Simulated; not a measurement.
# CO on NbAs (001)

The task, for NbAs: find where and how strongly CO adsorbs.

Method: DFT PBEsol, scalar-relativistic, plane waves, PAW.

6 further runs of the same task are left out: 2 that didn't finish, 4 set aside as unsound or not needed.

## Step 1: The starting structure

It takes space group Pmm2 (No. 25, orthorhombic). Conventional cell: a = 3.439 Å, b = 3.439 Å, c = 26.640 Å, α = 90.00°, β = 90.00°, γ = 90.00°. As (site symmetry mm2) has 4 Nb at 2.61 Å in its first shell of neighbours. Around Nb (site symmetry mm2) lie 6 As at 2.60 to 2.61 Å. As (site symmetry mm2) is surrounded by 6 Nb at 2.60 to 2.61 Å. Nb (site symmetry mm2) is surrounded by 6 As at 2.61 to 2.62 Å. As (site symmetry mm2) has 6 Nb at 2.56 to 2.62 Å in its first shell of neighbours. Nb (site symmetry mm2) is surrounded by 4 As at 2.56 Å.

As a file:

```
CELL_PARAMETERS angstrom
3.43931 0.00000 0.00000
0.00000 3.43931 0.00000
0.00000 0.00000 26.63950
ATOMIC_POSITIONS crystal
As 0.00000 0.00000 0.31908
Nb 0.50000 0.50000 0.35454
As 0.50000 0.00000 0.42787
Nb 0.00000 0.50000 0.46333
As 0.50000 0.50000 0.53643
Nb 0.00000 0.00000 0.57229
As 0.00000 0.50000 0.64626
Nb 0.50000 0.00000 0.67624
```

Miller indices refer to the conventional cell of the relaxed bulk, I4_1md (No. 109): a = 3.439 Å, b = 3.439 Å, c = 11.593 Å, α = 90.00°, β = 90.00°, γ = 90.00°.

It is a (001) slab, 9.6 Å thick as cut, with 17 Å of vacuum; its outer planes are Nb (top) and As (bottom). An earlier relaxation, lower half held, gave -37236.6326 eV, work function 4.03 eV (top face), 5.08 eV (bottom face), dipole along +c 0.069 e·Å per cell.

## Step 2: CO put at a top (Nb) site

input.yaml

```yaml
crystal:
  lattice:
    - [3.4393064276, 0.0, 0.0]
    - [0.0, 3.4393064276, 0.0]
    - [0.0, 0.0, 29.7895033808]
  atoms:
    - { symbol: As, position: [0.0, 0.0, 0.2853354046] }
    - { symbol: Nb, position: [0.5, 0.5, 0.3170476533] }
    - { symbol: As, position: [0.5, 0.0, 0.3826270706] }
    - { symbol: Nb, position: [0.0, 0.5, 0.4143393193] }
    - { symbol: As, position: [0.5, 0.5, 0.4797028398] }
    - { symbol: Nb, position: [0.0, 0.0, 0.5117717513] }
    - { symbol: As, position: [0.0, 0.5, 0.5779224543] }
    - { symbol: Nb, position: [0.5, 0.0, 0.6047342203] }
    - { symbol: C, position: [0.5, 0.0, 0.6873136433] }
    - { symbol: O, position: [0.5, 0.0, 0.7259178451] }
basis:
  ecutwfc: 420
kpoints:
  mp_grid: { grid: [8, 8, 1] }
hamiltonian:
  xc: pbesol
scf:
  occupations: { method: gaussian, width: 0.1 }
output:
  forces: true
  eigenvalues: true
  write_density: true
  write_potential: true
  elf: true
  volumetric_format: npy
relax:
  adjacent_minimum: "off"
  f_tol: 0.03
  max_steps: 70
  constraints: [{ sites: [0, 1, 2, 3] }]
efield:
  axis: 3
  dipole_correction: true
  ramp_width: 0.04
```

Started as:

```
> dft run input.yaml --threads 2 --pin off --max-ram 5120MiB --backend cpu --events-out ev --progress --plain --runs-dir out
```

Standard output:

```text
Warning: RAYON_NUM_THREADS=2 ignored (pool sized by the plan → 2); use --threads N
Engine: dft, aarch64-unknown-linux-gnu
Pseudopotentials: kind: paw
Pseudopotential: As, paw, valence charge 15, recommended cutoff 420 eV (normal), As.paw
Pseudopotential: Nb, paw, valence charge 13, recommended cutoff 420 eV (normal), Nb.paw
Pseudopotential: C, paw, valence charge 4, recommended cutoff 420 eV (normal), C.paw
Pseudopotential: O, paw, valence charge 6, recommended cutoff 420 eV (normal), O.paw
Functional definition: PBEsol
  exchange = pbesol_x
  correlation = pbesol_c
Crystal: 10 atoms, lattice volume = 352.375 Å³
Basis set: ecut = 420 eV, 6855 PW (Γ), exchange–correlation on 48×48×400 points (8 copies of the dense FFT grid, shifted against one another)
Bands: 74, of which v1, the nominal top of the filled ones, is band 61 counted from 1 (60 counted from 0)
Symmetry: 4 space group operations
Space group: Pmm2 (ITA 25), of the structure as read, at distance tolerance 7.1e-5 Å
k-points: 25 of 64
Non-local potential: As, projectors of the file, l = 0: 2, l = 1: 2, l = 2: 3, l = 3: 1
Non-local potential: Nb, projectors of the file, l = 0: 3, l = 1: 2, l = 2: 2, l = 3: 1
Non-local potential: C, projectors of the file, l = 0: 2, l = 1: 2, l = 2: 1
Non-local potential: O, projectors of the file, l = 0: 2, l = 1: 2, l = 2: 1
PAW form: soft (Blöchl's): semilocal exchange-correlation on the pseudo side does not see the compensation charge
PAW frozen core: As, regenerated for the run's functional, and the local potential with it (the file was generated under x = pbe(κ = 0.804, μ = 0.2195149727645171), c = pbe(β = 0.06672455060314922))
PAW frozen core: Nb, regenerated for the run's functional, and the local potential with it (the file was generated under x = pbe(κ = 0.804, μ = 0.2195149727645171), c = pbe(β = 0.06672455060314922))
PAW frozen core: C, regenerated for the run's functional, and the local potential with it (the file was generated under x = pbe(κ = 0.804, μ = 0.2195149727645171), c = pbe(β = 0.06672455060314922))
PAW frozen core: O, regenerated for the run's functional, and the local potential with it (the file was generated under x = pbe(κ = 0.804, μ = 0.2195149727645171), c = pbe(β = 0.06672455060314922))
PAW one-centre angular grid: As, 590 points (default); XC on 64 Gauss nodes
PAW one-centre angular grid: Nb, 590 points (default); XC on 64 Gauss nodes
PAW one-centre angular grid: C, 110 points (default); XC on 64 Gauss nodes
PAW one-centre angular grid: O, 110 points (default); XC on 64 Gauss nodes
Initial density: superposition of atomic densities (neutral atoms: chi_scale 0, normalization atom), corrected by the library's trained network
Initial wavefunctions: pseudopotential atomic-orbital guess
Functional: x = pbesol(κ = 0.804, μ = 0.12345679012345678), c = pbesol(β = 0.046)
SCF iter   1: F=—  HF=-38043.900716 eV  |F-HF|=—  |Δ(HF+E_count)|=         —  Δρ=1.37e-2  dr2=2.59e1  ethr=1.77e-3  p=-0.017 e·Å  D=-8.91e-3 V/Å  ΔV_dip=0.27 eV  dr2_dipole=1.25e1  V_vac-E_F(+/−)=5.85/5.58 eV  ⟨swp⟩=7.5  Hψ=7567  notcnv=0  defer=1
efield: sawtooth ramp at fractional position 0.9856 (placed from the atoms, in the widest stretch of the axis that holds none; the zero of the levels goes with the place), width 0.0400; the density the first Hamiltonian is built on has a dipole p = -0.017 e·Å; the dipole correction subtracts the counter field D = -8.91e-3 V/Å, which shifts the + side's vacuum level by +0.27 eV against the − side's; the planar-averaged density in the ramp window peaks in size at 4.8e-5 e/Å³
preconditioner: auto → LDOS  [metal: Δε(μ)=0.009 eV  Ē_g=7.061 eV  σ=0.100 eV  W_gap=0.05  n_scr=72 (ndim 8)  ℏωp=13.7 eV  f_vac=0.499  D(μ)=5.46/eV (n_scr^D=14)  β→1.0]
SCF iter   2: F=—  HF=-38043.642919 eV  |F-HF|=—  |Δ(HF+E_count)|=   2.58e-1  Δρ=7.57e-3  dr2=2.64e0  ethr=1.77e-3  p=-0.014 e·Å  D=-7.24e-3 V/Å  ΔV_dip=0.22 eV  dr2_dipole=1.01e0  V_vac-E_F(+/−)=5.19/4.97 eV  ⟨swp⟩=2.1  Hψ=2696  notcnv=0  defer=135
SCF iter   3: F=—  HF=-38043.558937 eV  |F-HF|=—  |Δ(HF+E_count)|=   8.40e-2  Δρ=2.46e-3  dr2=5.10e-2  ethr=1.77e-3  p=-0.009 e·Å  D=-4.84e-3 V/Å  ΔV_dip=0.14 eV  dr2_dipole=9.76e-6  V_vac-E_F(+/−)=5.25/5.11 eV  ⟨swp⟩=2.0  Hψ=2422  notcnv=0  defer=133
SCF iter   4: F=—  HF=-38043.552840 eV  |F-HF|=—  |Δ(HF+E_count)|=   6.10e-3  Δρ=5.44e-4  dr2=3.97e-3  ethr=4.18e-5  p=-0.013 e·Å  D=-6.88e-3 V/Å  ΔV_dip=0.21 eV  dr2_dipole=1.69e-3  V_vac-E_F(+/−)=5.28/5.07 eV  ⟨swp⟩=2.0  Hψ=2734  notcnv=0  defer=131
SCF iter   5: F=—  HF=-38043.552440 eV  |F-HF|=—  |Δ(HF+E_count)|=   4.00e-4  Δρ=2.40e-4  dr2=3.07e-4  ethr=3.25e-6  p=-0.013 e·Å  D=-6.71e-3 V/Å  ΔV_dip=0.20 eV  dr2_dipole=2.91e-5  V_vac-E_F(+/−)=5.28/5.08 eV  ⟨swp⟩=2.8  Hψ=3034  notcnv=0  defer=130
SCF iter   6: F=—  HF=-38043.552481 eV  |F-HF|=—  |Δ(HF+E_count)|=   4.13e-5  Δρ=1.20e-4  dr2=1.27e-4  ethr=2.52e-7  p=-0.013 e·Å  D=-6.92e-3 V/Å  ΔV_dip=0.21 eV  dr2_dipole=2.19e-6  V_vac-E_F(+/−)=5.28/5.08 eV  ⟨swp⟩=2.5  Hψ=3071  notcnv=0  defer=130
SCF iter   7: F=—  HF=-38043.552496 eV  |F-HF|=—  |Δ(HF+E_count)|=   1.49e-5  Δρ=5.85e-5  dr2=3.94e-5  ethr=1.04e-7  p=-0.013 e·Å  D=-6.91e-3 V/Å  ΔV_dip=0.21 eV  dr2_dipole=5.39e-8  V_vac-E_F(+/−)=5.28/5.08 eV  ⟨swp⟩=1.9  Hψ=1934  notcnv=0  defer=130
SCF iter   8: F=-38043.552493 eV  HF=-38043.552499 eV  |F-HF|=5.77e-6  |Δ(HF+E_count)|=   2.59e-6  Δρ=1.98e-5  dr2=7.32e-6  ethr=1.84e-8  p=-0.013 e·Å  D=-6.88e-3 V/Å  ΔV_dip=0.21 eV  dr2_dipole=5.68e-9  V_vac-E_F(+/−)=5.28/5.08 eV  ⟨swp⟩=19.8  Hψ=18814  notcnv=0
SCF 1 converged in 8 iterations: F = -38043.552493 eV  dr2 = 7.32e-6
relax step   1: F+E_penalty+E_count = -38043.55249322 eV  Δ(F+E_penalty+E_count) = +0.000e0 eV  max|allowed force component| = 1.958e0 eV/Å  Δτ_max = 0.0000 Å  (8 SCF iters, dr2 threshold 2.25e-5 eV, accepted)
[... 15 lines left out ...]
relax step   2: F+E_penalty+E_count = -38043.92423617 eV  Δ(F+E_penalty+E_count) = -3.717e-1 eV  max|allowed force component| = 6.222e-1 eV/Å  Δτ_max = 0.1917 Å  (9 SCF iters, dr2 threshold 1.00e-4 eV, accepted)
[... 13 lines left out ...]
relax step   3: F+E_penalty+E_count = -38043.94774409 eV  Δ(F+E_penalty+E_count) = -2.351e-2 eV  max|allowed force component| = 1.790e0 eV/Å  Δτ_max = 0.1754 Å  (9 SCF iters, dr2 threshold 2.42e-5 eV, accepted)
[... 9 lines left out ...]
relax step   4: F+E_penalty+E_count = -38043.96857109 eV  Δ(F+E_penalty+E_count) = -2.083e-2 eV  max|allowed force component| = 1.159e-1 eV/Å  Δτ_max = 0.0313 Å  (6 SCF iters, dr2 threshold 1.00e-4 eV, accepted)
[... 12 lines left out ...]
relax step   5: F+E_penalty+E_count = -38043.96959017 eV  Δ(F+E_penalty+E_count) = -1.019e-3 eV  max|allowed force component| = 3.697e-2 eV/Å  Δτ_max = 0.0110 Å  (9 SCF iters, accepted)
[... 10 lines left out ...]
relax step   6: F+E_penalty+E_count = -38043.96964914 eV  Δ(F+E_penalty+E_count) = -5.897e-5 eV  max|allowed force component| = 2.767e-3 eV/Å  Δτ_max = 0.0025 Å  (7 SCF iters, accepted)
WARN: The output density's exchange-correlation potential varies sharply where the density is thin. Do not read a vacuum level from v_tot or v_xc, or from such a field of the output density. On a cell that repeats whose density bears no net charge and no dipole along the vacuum's axis use v_es (v_loc + v_h of the components); under efield.dipole_correction with no amplitude use v_es + v_field, which holds any external_charges[].barrier, or the levels of the report's work_function block, which leave it out; under a non-zero efield.amplitude the vacuum is tilted and has no level; on a cell that repeats and bears such a dipole with no correction it is tilted too, and efield.dipole_correction with no amplitude gives each side of its ramp a level where efield: is served; in a cell that repeats whose density bears a net charge (total_charge, or a fill off its count) it is curved and has none; of a slab under crystal.periodic whose density bears no net charge use v_es, which has a level on each side, short of where the two are joined; of another it falls or rises all the way out and has none; of a slab beside external_charges read slab_vacuum_level instead, which it has where they leave it neutral. The grid or the basis barely resolves most such structure, and the values can differ between equally converged runs; as a rule a tighter scf.convergence.dr2_threshold does not remove it. Where the density itself ripples (under the LDA too) a higher basis.ecutwfc lessens it. The files hold the spikes' plane waves up to the density's cutoff. Files: v_tot_of_output_density and the like, and their columns of v_z.tsv (output.write_potential); v_xc_of_output_density and the like, and their columns of v_comp_z.tsv (output.write_potential_components). Measured: with its Gaussian average of σ = 0.25 Å subtracted twice, the exchange-correlation potential is over 0.1 eV at 55 of the grid points where the equally averaged density (valence and model cores) is under 1e-3 e/Å³, and 0.847 eV at the most among them, at an averaged density of 8.2e-4 e/Å³. The input density's (outcome.potential() and, of a run that writes arrays, v_tot and v_xc) is over 0.1 eV, so measured, at 124 points of its own thin density, 0.851 eV at the most. See output.write_potential in the manual, Limitations
SCF converged after 7 iterations
Free energy (F): -38043.969649 eV
Harris-Foulkes:  -38043.969649 eV  (|F-HF|=3.62e-8)
Internal energy: -38043.937774 eV  (E = F + TS)
E sigma→0 (E₀):  -38043.953712 eV
Entropy (-TS):   -0.031875 eV (-3.188 meV/atom)
Fermi energy:    3.519738 eV
Dipole field:    D = -0.032564 V/Å  (p = -0.063414 e·Å, saw-weighted, corrected)
Work function:   Φ+ = 6.0566 eV   Φ− = 5.0866 eV
Levels:          The Fermi level and band energies are counted from a zero that moves with the ramp; work functions are not
--- Per-component energies (eV) ---
  E_band       = -2428.396874
  E_kinetic    = 2253.182019
  E_local      = -189410.440187  (includes V_loc(G=0)·N_el)
  E_nonlocal   = -2108.524417
  E_hartree    = 93858.303970
  E_xc         = -1132.368339
  E_vxc        = -1318.692923  (∫ρ·V_xc dr)
  E_paw        = -19492.756363  (= ΣΔE_a)
  E_vpaw       = 444.142353  (= ΣTr[D̂ρ^β])
  E_aug_tail   = 0.002485  (compensation charges beyond the density's cutoff)
  E_efield     = 0.001033  (sawtooth field / dipole correction)
  E_vefield    = -4.632193  (∫n·V_field dr)
  E_ewald      = 77983.985087
  E_core_change = 4.676939  (= ΣΔE_core)
  E_smearing   = -0.031875  (= −TS)
  E_closure    = 0.000000  (closes the sum)
  Σ components = -38043.969649   (vs F -38043.969649, Δ=0.00e0)
--- Forces (eV/Å), atoms counted from 1 ---
  atom   1  As    -0.00000000     0.00000000    -0.09606475
  atom   2  Nb     0.00000000     0.00000000     0.00053374
  atom   3  As    -0.00000000     0.00000000    -0.07228203
  atom   4  Nb     0.00000000     0.00000000     0.16723599
  atom   5  As     0.00000000     0.00000000     0.00161305
  atom   6  Nb     0.00000000     0.00000000     0.00276671
  atom   7  As     0.00000000     0.00000000     0.00004588
  atom   8  Nb    -0.00000000     0.00000000    -0.00251370
  atom   9  C      0.00000000     0.00000000     0.00059105
  atom  10  O     -0.00000000     0.00000000    -0.00191704
  max |Σ_I F_I| component: 8.93e-6 eV/Å
--- Band table (eV; the first three rows and the last of 25) ---
  k-point 0: bands = ["-51.3959", "-51.2800", "-51.1566", "-51.0827", "-31.8140", "-31.7957", "-31.7953", "-31.7917", "-31.7828", "-31.7768", "-31.7721", "-31.7652", "-31.7603", "-31.7562", "-31.7500", "-31.7414", "-31.7389", "-31.7304", "-31.7265", "-31.3879", "-31.3783", "-31.3768", "-31.3633", "-31.3483", "-27.6357", "-27.4630", "-27.4450", "-27.4328", "-27.3542", "-27.3302", "-27.3130", "-27.2717", "-27.1825", "-27.1745", "-27.1456", "-27.1232", "-19.8809", "-9.3893", "-8.7907", "-8.0063", "-7.3686", "-5.3274", "-2.4627", "-2.3413", "-2.3410", "-1.9634", "-0.7028", "0.4481", "0.7844", "1.1774", "1.2015", "1.3553", "1.4171", "1.4740", "1.5981", "2.0765", "2.0778", "2.6038", "2.6670", "3.3279", "3.4855", "4.4663", "4.6382", "4.8294", "5.0033", "5.1686", "5.4288", "6.2159", "6.3629", "6.3849", "6.7699", "6.9824", "7.2694", "7.3521"]
[... 3 lines left out ...]
--- Relaxed structure (6 steps of the walk, 6 accepted, 0 SCFs on fresh bases) ---
  F+E_penalty+E_count = -38043.96964914 eV   max|allowed force component| = 2.767e-3 eV/Å
  atoms:
    - { symbol: As, position: [0.0, 0.0, 0.2853354046] }
    - { symbol: Nb, position: [0.49999999999999994, 0.49999999999999994, 0.3170476533] }
    - { symbol: As, position: [0.49999999999999994, 0.0, 0.3826270706] }
    - { symbol: Nb, position: [0.0, 0.49999999999999994, 0.4143393193] }
    - { symbol: As, position: [0.49999999999999994, 0.49999999999999994, 0.47990900879082987] }
    - { symbol: Nb, position: [-1.1377731150769337e-18, 0.0, 0.5109829605905917] }
    - { symbol: As, position: [9.659723005688101e-20, 0.49999999999999994, 0.5779894228340721] }
    - { symbol: Nb, position: [0.49999999999999994, 0.0, 0.6054930661152039] }
    - { symbol: C, position: [0.49999999999999994, 0.0, 0.6767366947087301] }
    - { symbol: O, position: [0.49999999999999994, 0.0, 0.7153567091676644] }
```

It took 3.9 min on 2 threads of Arm Neoverse V2, shared host; peak memory 0.95 GiB.

The steps of the relaxation:

| step | energy from step 1 (eV/cell) | largest force component (eV/Å) |
| --- | --- | --- |
| 1 | 0.0000 | 1.9578 |
| 2 | -0.3717 | 0.6222 |
| 3 | -0.3953 | 1.7897 |
| 4 | -0.4161 | 0.1159 |
| 5 | -0.4171 | 0.0370 |
| 6 | -0.4172 | 0.0028 |

Step 1 is the start.

The cell repeats along c, and a dipole correction in the vacuum removes the field between the copies.

Atoms 1, 2, 3, 4 (counted from 1; the input counts from 0) are held at their places.

From the log: work function 6.06 eV (top face), 5.09 eV (bottom face); dipole along +c -0.063 e·Å per cell.

Density in a lattice plane of the grid's cell (edges 3.44 and 29.79 Å, at 0.000 of the third edge), which holds As and Nb and C and O.

Values in e/Å³, 12 rows by 6 columns:
```
0.00 0.00 0.00 0.00 0.00 0.00
0.00 0.00 0.00 0.00 0.00 0.00
0.00 0.02 0.09 0.21 0.09 0.02
0.04 0.13 0.88 2.06 0.88 0.13
0.20 0.25 1.13 2.85 1.13 0.25
4.93 2.80 0.30 0.20 0.30 2.80
0.18 0.22 0.33 0.42 0.33 0.22
0.15 0.16 0.21 0.26 0.21 0.16
0.39 0.24 0.09 0.04 0.09 0.24
0.00 0.00 0.00 0.00 0.00 0.00
0.00 0.00 0.00 0.00 0.00 0.00
0.00 0.00 0.00 0.00 0.00 0.00
```
Columns run along the first of these edges and rows up along the second, over one cell in 6 and 12 even steps from the bottom left corner. Atoms in the plane (fractional): As at (0.00, 0.29), As at (0.50, 0.38), Nb at (1.00, 0.51), Nb at (0.50, 0.61), C at (0.50, 0.68), O at (0.50, 0.72).

ELF in the same plane.

Ten even steps from ' ' (0.00) to '@' (0.79):
```
            
            
            
            
  ::%%@@%%::
  --@@@@@@--
::==%%@@%%==
--::@@--@@::
..::++++++::
**@@..==..@@
**==..  ..==
==%%##==##%%
  ::##%%##::
--####--####
@@@@**..**@@
::..      ..
            
            
            
            
```
Columns run along the first of these edges and rows up along the second, over one cell in 6 and 20 even steps from the bottom left corner. Atoms in the plane (fractional): As at (0.00, 0.29), As at (0.50, 0.38), Nb at (1.00, 0.51), Nb at (0.50, 0.61), C at (0.50, 0.68), O at (0.50, 0.72).

Both are smooth fields of the valence electrons: close to the nuclei they are not physical.

The highest ELF values outside the cores: 0.94 in the shell around C, 0.6 Å from C; 0.90 beside O, off the lines to its neighbours, 0.7 Å from O; 0.83 in the shell around O, 0.6 Å from O.

[end of part 1 of 2]
